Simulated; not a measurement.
# Li3VGa3: one candidate of a structure search, part 2 of 3

Where does this trial cell of Li3VGa3 go when cell and atoms are let free?

DFT PBE, scalar-relativistic, plane waves, PAW. Earlier steps stand in the parts before.

### 4 Full relaxation

The end of the coarse run is made exact in the group found at a tolerance of 0.06 Å and reduced to its primitive cell.

input.yaml

```yaml
crystal:
  lattice:
    - [5.067153444, 0.0, 0.0]
    - [0.0, 5.067153444, 0.0]
    - [0.0, 0.0, 5.067153444]
  atoms:
    - { symbol: Li, position: [0.0, 0.5, 0.5] }
    - { symbol: Li, position: [0.5, 0.0, 0.5] }
    - { symbol: Li, position: [0.5, 0.5, 0.0] }
    - { symbol: V, position: [0.5, 0.5, 0.5], spin: 2.97 }
    - { symbol: Ga, position: [0.0, 0.0, 0.5] }
    - { symbol: Ga, position: [0.5, 0.0, 0.0] }
    - { symbol: Ga, position: [0.0, 0.5, 0.0] }
basis:
  ecutwfc: 420
kpoints:
  mp_grid: { grid: [8, 8, 8] }
hamiltonian:
  xc: pbe
scf:
  occupations: { method: gaussian, width: 0.1 }
output:
  forces: true
  stress: true
  eigenvalues: true
  populations: true
magnetization:
  spin_polarized: true
relax:
  adjacent_minimum: "off"
  f_tol: 0.01
  max_steps: 80
  cell: { stress_tol: 0.05 }
```

Command:

```bash
> dft run input.yaml --threads 1 --pin off --max-ram 2560MiB --backend cpu --events-out ev --progress --plain --runs-dir out
```

What it wrote:

```text
Warning: RAYON_NUM_THREADS=1 ignored (pool sized by the plan → 1); use --threads N
Engine: dft, x86_64-unknown-linux-gnu
Pseudopotentials: kind: paw
Pseudopotential: Li, paw, valence charge 3, recommended cutoff 420 eV (normal), Li.paw
Pseudopotential: V, paw, valence charge 13, recommended cutoff 420 eV (normal), V.paw
Pseudopotential: Ga, paw, valence charge 13, recommended cutoff 420 eV (normal), Ga.paw
Functional definition: PBE
  parameter kappa = 0.804
  parameter beta = 0.06672455060314922
  exchange = pbe_x(kappa = kappa, mu = beta*pi^2/3)
  correlation = pbe_c(beta = beta)
Crystal: 7 atoms, lattice volume = 130.104 Å³
Basis set: ecut = 420 eV, 2517 PW (Γ), exchange–correlation on 72×72×72 points (8 copies of the dense FFT grid, shifted against one another)
Bands: 39, of which v1, the nominal top of the filled ones, is band 31 counted from 1 (30 counted from 0)
Symmetry: 48 space group operations
Space group: Pm-3m (ITA 221), of the structure as read, at distance tolerance 5.1e-5 Å
Magnetic group: BNS 221.92 (UNI 1594), of the structure as read, at distance tolerance 5.1e-5 Å
k-points: 35 of 512
Non-local potential: Li, projectors of the file, l = 0: 3, l = 1: 2, l = 2: 1
Non-local potential: V, projectors of the file, l = 0: 3, l = 1: 2, l = 2: 3, l = 3: 1
Non-local potential: Ga, projectors of the file, l = 0: 2, l = 1: 2, l = 2: 3, l = 3: 1
PAW form: soft (Blöchl's): semilocal exchange-correlation on the pseudo side does not see the compensation charge
PAW one-centre angular grid: Li, 110 points (default); XC on 64 Gauss nodes
PAW one-centre angular grid: V, 590 points (default); XC on 64 Gauss nodes
PAW one-centre angular grid: Ga, 590 points (default); XC on 64 Gauss nodes
Initial density: superposition of atomic densities (chi_scale 0.1, normalization cell, long waves kept (reshape's long-wave potential 0.02 eV rms))
Starting moments: Σ|m| = 2.97 μB on 1 of 7 sites
Initial wavefunctions: pseudopotential atomic-orbital guess
Functional: x = pbe(κ = 0.804, μ = 0.2195149727645171), c = pbe(β = 0.06672455060314922)
SCF iter   1: F=—  HF=-14873.304523 eV  |F-HF|=—  |Δ(HF+E_count)|=         —  Δρ=3.59e-2 (↑3.59e-2 ↓2.33e-2)  dr2=1.19e1  dr2_m=8.63e-2  M=3.284 μB ∫|m|=3.606 μB  β_m=0.30  ethr=3.10e-3  ⟨swp⟩=7.1  Hψ=10490  notcnv=0  defer=1
Mixer restart at iter 1: flushing history
preconditioner: auto → Kerker (q_TF=auto, 2.405 Å⁻¹)  [metal: Δε(μ)=0.009 eV  Ē_g=11.012 eV  σ=0.100 eV  W_gap=0.05  n_scr=26 (ndim 8)  ℏωp=22.3 eV  f_vac=0.000  D(μ)=4.66/eV (n_scr^D=32)]
spin=Collinear: Kerker preconditioning applied to the charge; magnetization (m = ρ↑ − ρ↓) channel mixes plain (no charge-response kernel on spin).
SCF iter   2: F=—  HF=-14873.332714 eV  |F-HF|=—  |Δ(HF+E_count)|=   2.82e-2  Δρ=2.06e-2 (↑2.06e-2 ↓1.56e-2)  dr2=5.93e0  dr2_m=2.73e-2  M=3.295 μB ∫|m|=3.673 μB  β_m=0.51  ethr=3.10e-3  ⟨swp⟩=3.6  Hψ=5883  notcnv=0  defer=141
SCF iter   3: F=—  HF=-14872.648366 eV  |F-HF|=—  |Δ(HF+E_count)|=   6.84e-1  Δρ=8.23e-3 (↑8.23e-3 ↓6.29e-3)  dr2=1.23e0  dr2_m=4.94e-3  M=3.466 μB ∫|m|=3.898 μB  β_m=0.59  ethr=3.10e-3  ⟨swp⟩=2.9  Hψ=4221  notcnv=0  defer=139
SCF iter   4: F=—  HF=-14872.269486 eV  |F-HF|=—  |Δ(HF+E_count)|=   3.79e-1  Δρ=5.37e-3 (↑5.37e-3 ↓2.98e-3)  dr2=1.24e-1  dr2_m=2.56e-3  M=3.528 μB ∫|m|=4.027 μB  β_m=0.70  ethr=2.02e-3  ⟨swp⟩=2.8  Hψ=4393  notcnv=0  defer=146
SCF iter   5: F=—  HF=-14872.355283 eV  |F-HF|=—  |Δ(HF+E_count)|=         —  Δρ=3.97e-3 (↑3.97e-3 ↓1.23e-3)  dr2=5.85e-2  dr2_m=3.17e-3  M=3.435 μB ∫|m|=3.948 μB  β_m=0.70  ethr=2.04e-4  ⟨swp⟩=2.6  Hψ=4983  notcnv=0  defer=139
Mixer restart at iter 5: flushing history
SCF iter   6: F=—  HF=-14872.357124 eV  |F-HF|=—  |Δ(HF+E_count)|=   1.84e-3  Δρ=2.70e-3 (↑2.70e-3 ↓1.07e-3)  dr2=1.13e-2  dr2_m=2.51e-3  M=3.473 μB ∫|m|=3.984 μB  β_m=0.64  ethr=9.58e-5  ⟨swp⟩=2.0  Hψ=5271  notcnv=0  defer=137
SCF iter   7: F=—  HF=-14872.355216 eV  |F-HF|=—  |Δ(HF+E_count)|=   1.91e-3  Δρ=7.21e-4 (↑7.21e-4 ↓6.23e-4)  dr2=5.10e-3  dr2_m=1.08e-4  M=3.459 μB ∫|m|=3.973 μB  β_m=0.82  ethr=1.85e-5  ⟨swp⟩=2.0  Hψ=4980  notcnv=0  defer=137
SCF iter   8: F=—  HF=-14872.355018 eV  |F-HF|=—  |Δ(HF+E_count)|=   1.98e-4  Δρ=7.60e-4 (↑7.60e-4 ↓2.58e-4)  dr2=2.03e-3  dr2_m=1.55e-4  M=3.470 μB ∫|m|=3.984 μB  β_m=0.91  ethr=8.36e-6  ⟨swp⟩=2.1  Hψ=3380  notcnv=0  defer=137
SCF iter   9: F=—  HF=-14872.354933 eV  |F-HF|=—  |Δ(HF+E_count)|=   8.42e-5  Δρ=3.20e-4 (↑3.20e-4 ↓1.84e-4)  dr2=2.94e-4  dr2_m=2.21e-5  M=3.464 μB ∫|m|=3.980 μB  β_m=0.83  ethr=3.33e-6  ⟨swp⟩=2.0  Hψ=4393  notcnv=0  defer=137
SCF iter  10: F=—  HF=-14872.354876 eV  |F-HF|=—  |Δ(HF+E_count)|=   5.73e-5  Δρ=4.49e-4 (↑4.49e-4 ↓6.97e-5)  dr2=3.48e-4  dr2_m=5.74e-5  M=3.461 μB ∫|m|=3.979 μB  β_m=0.78  ethr=4.83e-7  ⟨swp⟩=2.0  Hψ=4369  notcnv=0  defer=137
SCF iter  11: F=—  HF=-14872.354904 eV  |F-HF|=—  |Δ(HF+E_count)|=   2.75e-5  Δρ=2.46e-5 (↑2.46e-5 ↓1.57e-5)  dr2=2.28e-6  dr2_m=8.92e-8  M=3.464 μB ∫|m|=3.982 μB  β_m=0.89  ethr=4.83e-7  ⟨swp⟩=2.0  Hψ=4598  notcnv=0  defer=137
SCF iter  12: F=—  HF=-14872.354961 eV  |F-HF|=—  |Δ(HF+E_count)|=   5.75e-5  Δρ=1.06e-5 (↑1.06e-5 ↓4.30e-6)  dr2=3.10e-7  dr2_m=2.44e-8  M=3.464 μB ∫|m|=3.983 μB  β_m=0.94  ethr=3.74e-9  ⟨swp⟩=2.0  Hψ=4834  notcnv=0  defer=137
SCF iter  13: F=—  HF=-14872.354961 eV  |F-HF|=—  |Δ(HF+E_count)|=   1.35e-8  Δρ=6.19e-6 (↑6.19e-6 ↓1.37e-6)  dr2=7.13e-8  dr2_m=1.38e-8  M=3.464 μB ∫|m|=3.982 μB  β_m=0.97  ethr=5.08e-10  ⟨swp⟩=2.0  Hψ=4587  notcnv=0  defer=137
SCF iter  14: F=-14872.354961 eV  HF=-14872.354961 eV  |F-HF|=8.81e-8  |Δ(HF+E_count)|=   1.58e-8  Δρ=6.45e-6 (↑6.45e-6 ↓7.25e-7)  dr2=9.85e-8  dr2_m=1.16e-8  M=3.464 μB ∫|m|=3.982 μB  ethr=1.17e-10  ⟨swp⟩=7.2  Hψ=10102  notcnv=0
SCF 1 converged in 14 iterations: F = -14872.354961 eV  dr2 = 9.85e-8
relax step   1: F+E_penalty+E_count = -14872.35496118 eV  Δ(F+E_penalty+E_count) = +0.000e0 eV  max|allowed force component| = 1.512e-28 eV/Å  Δτ_max = 0.0000 Å  P = -0.056 GPa  Ω = 130.104 Å³  (14 SCF iters, dr2 threshold 1.00e-7 eV, accepted)
Crystal: 7 atoms, lattice volume = 129.919 Å³
Initial density: handed on by an earlier stage of this run
Starting moments: Σ|m| = 2.97 μB on 1 of 7 sites; this step starts from the density that it was given
Initial wavefunctions: those handed on with the density
iter 1 solved again at ethr=2.97e-8 eV; its pass at ethr=3.10e-3 eV (dr2=1.81e-5 eV) is discarded
SCF iter   1: F=—  HF=-14872.355029 eV  |F-HF|=—  |Δ(HF+E_count)|=         —  Δρ=5.61e-5 (↑5.37e-5 ↓5.61e-5)  dr2=1.93e-5  dr2_m=2.50e-6  M=3.462 μB ∫|m|=3.980 μB  β_m=0.65  ethr=2.97e-8  ⟨swp⟩=2.2  Hψ=11740  notcnv=0
preconditioner: auto → Kerker (q_TF=auto, 2.275 Å⁻¹)  [metal: Δε(μ)=0.003 eV  Ē_g=12.588 eV  σ=0.100 eV  W_gap=0.02  n_scr=26 (ndim 8)  ℏωp=22.3 eV  f_vac=0.000  D(μ)=4.20/eV (n_scr^D=26)]
spin=Collinear: Kerker preconditioning applied to the charge; magnetization (m = ρ↑ − ρ↓) channel mixes plain (no charge-response kernel on spin).
SCF iter   2: F=—  HF=-14872.355034 eV  |F-HF|=—  |Δ(HF+E_count)|=   4.92e-6  Δρ=2.35e-5 (↑2.35e-5 ↓2.34e-5)  dr2=7.23e-6  dr2_m=2.72e-7  M=3.462 μB ∫|m|=3.980 μB  β_m=0.65  ethr=2.97e-8  ⟨swp⟩=2.6  Hψ=4144  notcnv=0
SCF iter   3: F=—  HF=-14872.355033 eV  |F-HF|=—  |Δ(HF+E_count)|=   1.48e-6  Δρ=1.26e-5 (↑1.26e-5 ↓9.74e-6)  dr2=1.65e-6  dr2_m=2.16e-8  M=3.462 μB ∫|m|=3.981 μB  β_m=0.59  ethr=1.18e-8  ⟨swp⟩=2.0  Hψ=4379  notcnv=0
SCF iter   4: F=—  HF=-14872.355032 eV  |F-HF|=—  |Δ(HF+E_count)|=   6.11e-7  Δρ=6.55e-6 (↑6.55e-6 ↓5.72e-6)  dr2=2.32e-7  dr2_m=2.85e-8  M=3.462 μB ∫|m|=3.981 μB  β_m=0.74  ethr=2.70e-9  ⟨swp⟩=2.0  Hψ=4384  notcnv=0
SCF iter   5: F=—  HF=-14872.355032 eV  |F-HF|=—  |Δ(HF+E_count)|=   1.69e-8  Δρ=3.81e-6 (↑3.81e-6 ↓1.45e-6)  dr2=5.02e-8  dr2_m=3.59e-9  M=3.462 μB ∫|m|=3.981 μB  β_m=0.87  ethr=3.81e-10  ⟨swp⟩=2.0  Hψ=3289  notcnv=0
SCF iter   6: F=—  HF=-14872.355032 eV  |F-HF|=—  |Δ(HF+E_count)|=   1.14e-7  Δρ=1.76e-6 (↑1.76e-6 ↓8.27e-7)  dr2=1.81e-8  dr2_m=5.55e-10  M=3.462 μB ∫|m|=3.981 μB  β_m=0.94  ethr=8.22e-11  ⟨swp⟩=2.0  Hψ=4744  notcnv=0
SCF iter   7: F=—  HF=-14872.355032 eV  |F-HF|=—  |Δ(HF+E_count)|=   9.61e-9  Δρ=8.71e-7 (↑8.71e-7 ↓3.41e-7)  dr2=1.54e-9  dr2_m=1.87e-10  M=3.461 μB ∫|m|=3.981 μB  β_m=0.97  ethr=2.97e-11  ⟨swp⟩=2.0  Hψ=4906  notcnv=0
SCF iter   8: F=-14872.355032 eV  HF=-14872.355032 eV  |F-HF|=2.84e-10  |Δ(HF+E_count)|=   1.53e-9  Δρ=2.78e-7 (↑2.78e-7 ↓1.40e-7)  dr2=4.79e-10  dr2_m=1.88e-11  M=3.461 μB ∫|m|=3.981 μB  ethr=2.52e-12  ⟨swp⟩=1.3  Hψ=7938  notcnv=0
SCF 2 converged in 8 iterations: F = -14872.355032 eV  dr2 = 4.79e-10
relax step   2: F+E_penalty+E_count = -14872.35503224 eV  Δ(F+E_penalty+E_count) = -7.106e-5 eV  max|allowed force component| = 3.977e-29 eV/Å  Δτ_max = 0.0000 Å  P = -0.017 GPa  Ω = 129.919 Å³  energy of the carried Pulay correction = +2.884e-5 eV  (8 SCF iters, dr2 threshold 7.79e-9 eV, accepted)
Initial wavefunctions: pseudopotential atomic-orbital guess (no wavefunctions were taken with the density)
iter 1 solved again at ethr=3.71e-8 eV; its pass at ethr=3.10e-3 eV (dr2=2.26e-5 eV) is discarded
SCF iter   1: F=—  HF=-14872.354999 eV  |F-HF|=—  |Δ(HF+E_count)|=         —  Δρ=7.93e-7 (↑6.91e-7 ↓7.93e-7)  dr2=8.19e-10  dr2_m=9.23e-11  M=3.461 μB ∫|m|=3.981 μB  β_m=0.65  ethr=3.71e-8  ⟨swp⟩=3.0  Hψ=16551  notcnv=0
eigensolver tolerance schedule: the retry pair's looser diagonalisation over-reported the residual by 27637.75 of it (diagonalisation noise at 0.49 of the residual, at the tolerance the schedule requests for it); recorded, not acted on — ethr = c·dr2/N_el stays at c = 1.0e-1
preconditioner: auto → Kerker (q_TF=auto, 2.275 Å⁻¹)  [metal: Δε(μ)=0.004 eV  Ē_g=12.590 eV  σ=0.100 eV  W_gap=0.02  n_scr=26 (ndim 8)  ℏωp=22.3 eV  f_vac=0.000  D(μ)=4.20/eV (n_scr^D=26)]
spin=Collinear: Kerker preconditioning applied to the charge; magnetization (m = ρ↑ − ρ↓) channel mixes plain (no charge-response kernel on spin).
SCF iter   2: F=—  HF=-14872.355003 eV  |F-HF|=—  |Δ(HF+E_count)|=   4.51e-6  Δρ=7.39e-7 (↑7.14e-7 ↓7.39e-7)  dr2=1.38e-9  dr2_m=9.24e-12  M=3.461 μB ∫|m|=3.981 μB  β_m=0.45  ethr=1.34e-12  ⟨swp⟩=3.1  Hψ=6859  notcnv=0
SCF iter   3: F=—  HF=-14872.355003 eV  |F-HF|=—  |Δ(HF+E_count)|=  3.86e-10  Δρ=3.24e-7 (↑3.02e-7 ↓3.24e-7)  dr2=2.75e-10  dr2_m=5.37e-12  M=3.461 μB ∫|m|=3.981 μB  β_m=0.59  ethr=1.34e-12  ⟨swp⟩=2.0  Hψ=4133  notcnv=0
SCF iter   4: F=—  HF=-14872.355003 eV  |F-HF|=—  |Δ(HF+E_count)|=  9.09e-11  Δρ=1.02e-7 (↑1.02e-7 ↓8.46e-8)  dr2=6.43e-11  dr2_m=1.44e-12  M=3.461 μB ∫|m|=3.981 μB  β_m=0.79  ethr=1.00e-12  ⟨swp⟩=1.3  Hψ=2764  notcnv=0
SCF iter   5: F=—  HF=-14872.355003 eV  |F-HF|=—  |Δ(HF+E_count)|=  1.46e-11  Δρ=7.14e-8 (↑7.14e-8 ↓2.37e-8)  dr2=2.51e-11  dr2_m=1.12e-12  M=3.461 μB ∫|m|=3.981 μB  β_m=0.83  ethr=1.00e-12  ⟨swp⟩=1.0  Hψ=2730  notcnv=0
SCF iter   6: F=—  HF=-14872.355003 eV  |F-HF|=—  |Δ(HF+E_count)|=  3.64e-12  Δρ=1.88e-7 (↑1.88e-7 ↓2.24e-8)  dr2=7.01e-11  dr2_m=1.07e-11  M=3.461 μB ∫|m|=3.981 μB  β_m=0.88  ethr=1.00e-12  ⟨swp⟩=2.3  Hψ=7777  notcnv=0
SCF iter   7: F=-14872.355003 eV  HF=-14872.355003 eV  |F-HF|=6.18e-11  |Δ(HF+E_count)|=  3.64e-12  Δρ=1.65e-7 (↑1.65e-7 ↓1.66e-8)  dr2=6.63e-11  dr2_m=7.52e-12  M=3.461 μB ∫|m|=3.981 μB  ethr=1.00e-12  ⟨swp⟩=2.0  Hψ=7277  notcnv=0
SCF 3 converged in 7 iterations: F = -14872.355003 eV  dr2 = 6.63e-11
relax step   3: F+E_penalty+E_count = -14872.35500333 eV  Δ(F+E_penalty+E_count) = +2.891e-5 eV  max|allowed force component| = 4.253e-29 eV/Å  Δτ_max = 0.0000 Å  P = -0.017 GPa  Ω = 129.919 Å³  stress off target by 1.68e-2 GPa  SCF on the basis re-selected at this cell (its energy is not comparable with the rows above)  (7 SCF iters)
basis re-selected at this cell: Δ(F+E_penalty+E_count) = +2.891e-5 eV, ΔP = +0.000 GPa vs the last step (what re-selecting the basis moved, of the pressure what is left beyond the Pulay correction that the steps carried, after the strain that the cell walked since its last selection, with what the two solves' SCF thresholds leave and, on support functions, any second-order correction that the steps lacked; it is no measure of the basis error at this ecutwfc). This SCF's stress stands 1.68e-2 GPa from its target on what of the cell is left free (relax.cell.stress_tol is 5.00e-2 GPa) and its largest allowed force component is 4.25e-29 eV/Å (relax.f_tol is 1.00e-2 eV/Å): within both
SCF converged after 7 iterations
Magnetization: 3.4614 μB (32.2307 up, 28.7693 down)
Absolute magnetization: 3.9827 μB (∫|ρ↑−ρ↓|, with the PAW one-centre terms)
Spin contamination: 0.2565 ħ² per cell (⟨S²⟩ above its minimum at these occupations)
Per-site moments (μB) at R_I (Å): [(0.05324568022393243, 1.044603094163008), (0.05324568022393256, 1.044603094163008), (0.0532456802239328, 1.044603094163008), (2.6867927824528515, 1.044603094163008), (-0.021913252038570426, 1.044603094163008), (-0.02191325203857043, 1.044603094163008), (-0.02191325203857072, 1.044603094163008)]
Free energy (F): -14872.355003 eV
Harris-Foulkes:  -14872.355003 eV  (|F-HF|=6.18e-11)
Internal energy: -14872.333992 eV  (E = F + TS)
E sigma→0 (E₀):  -14872.344497 eV
Entropy (-TS):   -0.021012 eV (-3.002 meV/atom)
Fermi energy:    6.175005 eV
--- Per-component energies (eV) ---
  E_band       = -738.614322
  E_kinetic    = 742.671628
  E_local      = -7860.300134  (includes V_loc(G=0)·N_el)
  E_nonlocal   = 1127.415573
  E_hartree    = 3541.062510
  E_xc         = -366.505903
  E_vxc        = -375.183551  (∫ρ·V_xc dr)
  E_paw        = -7134.637711  (= ΣΔE_a)
  E_vpaw       = -1455.343161  (= ΣTr[D̂ρ^β])
  E_aug_tail   = 0.000013  (compensation charges beyond the density's cutoff)
  E_ewald      = -4922.039967
  E_smearing   = -0.021012  (= −TS)
  E_closure    = 0.000000  (closes the sum)
  Σ components = -14872.355003   (vs F -14872.355003, Δ=0.00e0)
--- Forces (eV/Å), atoms counted from 1 ---
  atom   1  Li    -0.00000000     0.00000000    -0.00000000
  atom   2  Li     0.00000000     0.00000000    -0.00000000
  atom   3  Li     0.00000000    -0.00000000    -0.00000000
  atom   4  V     -0.00000000     0.00000000    -0.00000000
  atom   5  Ga    -0.00000000    -0.00000000     0.00000000
  atom   6  Ga     0.00000000     0.00000000     0.00000000
  atom   7  Ga     0.00000000    -0.00000000    -0.00000000
  max |Σ_I F_I| component: 5.57e-29 eV/Å
--- Stress (GPa, compression-positive) ---
       -0.016817       0.000000      -0.000000
        0.000000      -0.016817       0.000000
       -0.000000       0.000000      -0.016817
  P = ⅓ Tr σ = -0.0168 GPa (-0.168 kbar)
--- Band table (eV; the first three rows and the last of 70) ---
  k-point 0 ↑: bands = ["-58.5274", "-39.7122", "-39.7092", "-39.7092", "-32.4374", "-32.4374", "-32.4374", "-8.6060", "-8.5912", "-8.5912", "-8.5912", "-8.5663", "-8.5663", "-8.5565", "-8.5565", "-8.5187", "-8.5187", "-8.5187", "-8.5183", "-8.5107", "-8.5107", "-8.5107", "-1.7322", "2.2145", "2.2145", "3.9799", "3.9799", "3.9799", "5.7613", "5.7613", "5.7798", "5.7798", "5.7798", "6.3966", "7.6227", "7.6227", "7.6227", "9.6319", "9.6319"]
  k-point 1 ↑: bands = ["-58.5274", "-39.7122", "-39.7094", "-39.7092", "-32.4374", "-32.4374", "-32.4371", "-8.6044", "-8.5908", "-8.5883", "-8.5883", "-8.5665", "-8.5651", "-8.5580", "-8.5563", "-8.5202", "-8.5190", "-8.5189", "-8.5189", "-8.5138", "-8.5138", "-8.5107", "-1.6574", "1.8056", "2.2260", "4.0370", "4.0370", "4.1901", "5.6167", "5.7277", "5.7277", "5.7832", "5.7887", "6.7499", "7.6379", "7.6379", "7.7943", "9.3643", "9.4494"]
  k-point 2 ↑: bands = ["-58.5274", "-39.7120", "-39.7099", "-39.7091", "-32.4374", "-32.4374", "-32.4363", "-8.5999", "-8.5900", "-8.5801", "-8.5801", "-8.5673", "-8.5623", "-8.5620", "-8.5554", "-8.5252", "-8.5236", "-8.5236", "-8.5197", "-8.5184", "-8.5184", "-8.5107", "-1.4364", "1.0442", "2.2548", "4.1933", "4.1933", "4.4484", "5.3347", "5.6031", "5.6031", "5.7916", "5.8231", "7.5443", "7.5443", "7.7443", "8.1382", "8.8443", "9.3358"]
  k-point 34 ↓: bands = ["-55.7763", "-39.6856", "-39.6856", "-39.6856", "-29.6993", "-29.6993", "-29.6993", "-8.5845", "-8.5845", "-8.5845", "-8.5841", "-8.5841", "-8.5841", "-8.5621", "-8.5621", "-8.5621", "-8.5509", "-8.5232", "-8.5232", "-8.5232", "-8.5129", "-8.5129", "0.5142", "0.5142", "0.5142", "3.9483", "4.2298", "4.2298", "4.2298", "5.0659", "7.9225", "7.9225", "8.4404", "8.4404", "8.4404", "11.1520", "11.1520", "11.1520", "11.9353"]
--- Relaxed structure (2 steps of the walk, 2 accepted, 1 SCFs on fresh bases) ---
  F+E_penalty+E_count = -14872.35500333 eV   max|allowed force component| = 4.253e-29 eV/Å   (the final SCF, on the basis selected at the relaxed cell)
  cell:  # Å, volume = 129.9188 Å³
    - [5.064742274729737, 1.643443353374349e-36, -1.2037062152420223e-35]
    - [1.7692859556601313e-35, 5.064742274729737, 0.0]
    - [2.0061770254033708e-35, 0.0, 5.064742274729737]
  atoms:
    - { symbol: Li, position: [1.8099106479856083e-36, 0.49999999999999994, 0.49999999999999994] }
    - { symbol: Li, position: [0.49999999999999994, 2.9411048029766157e-36, 0.49999999999999994] }
    - { symbol: Li, position: [0.49999999999999994, 0.49999999999999994, 4.298537788965821e-36] }
    - { symbol: V, position: [0.49999999999999994, 0.49999999999999994, 0.49999999999999994] }
    - { symbol: Ga, position: [6.832412696145673e-35, -1.1311941549910054e-35, 0.49999999999999994] }
    - { symbol: Ga, position: [0.49999999999999994, 1.357432985989207e-36, -4.524776619964025e-37] }
    - { symbol: Ga, position: [4.977254281960425e-36, 0.49999999999999994, -2.0361494789838103e-36] }
--- Löwdin populations: 7 sites ---
  site symbol       q [e]    m [muB]
     0     Li      2.3617     0.0147
     1     Li      2.3617     0.0147
     2     Li      2.3617     0.0147
     3      V     12.6895     3.6141
     4     Ga     13.6223    -0.1042
     5     Ga     13.6223    -0.1042
     6     Ga     13.6223    -0.1042
  spilling = 0.005874 (of n_electrons = 61.000000)
```

It took 68 s on 1 thread of Intel Xeon 6975P-C (Granite Rapids), shared host; peak memory 0.61 GiB.

The steps of the relaxation:

```
step  E - E(step 1) (eV/cell)  largest force component (eV/Å)  pressure (GPa)  volume (Å³)
   1                   0.0000                          0.0000           -0.06       130.10
   2                  -0.0001                          0.0000           -0.02       129.92
   3                   0.0000                          0.0000           -0.02       129.92
```

Step 1 is the start. Step 3 repeats the geometry before it on a plane-wave basis chosen anew for that cell, so its energy need not be comparable with the rows above.

|  | before | after | change |
| --- | --- | --- | --- |
| a (Å) | 5.067 | 5.065 | 0.0 % |
| b (Å) | 5.067 | 5.065 | 0.0 % |
| c (Å) | 5.067 | 5.065 | 0.0 % |
| volume (Å³/atom) | 18.59 | 18.56 | -0.1 % |
| shortest distance (Å) | 2.534 | 2.532 | 0.0 % |
| space group (0.01 Å) | Pm-3m | Pm-3m | same |

The run keeps the 48 symmetry operations of the start, so it could not have lowered the symmetry.

Site by site:

| atom | moment in the atom's sphere (μB) | Löwdin electrons |
| --- | --- | --- |
| Li1 | 0.05 | 2.36 |
| Li2 | 0.05 | 2.36 |
| Li3 | 0.05 | 2.36 |
| V4 | 2.69 | 12.69 |
| Ga5 | -0.02 | 13.62 |
| Ga6 | -0.02 | 13.62 |
| Ga7 | -0.02 | 13.62 |

The Löwdin counts miss 0.36 of the 61 electrons, which the atomic orbitals do not span, so they are no charges.

(Continued in part 3 of 3.)
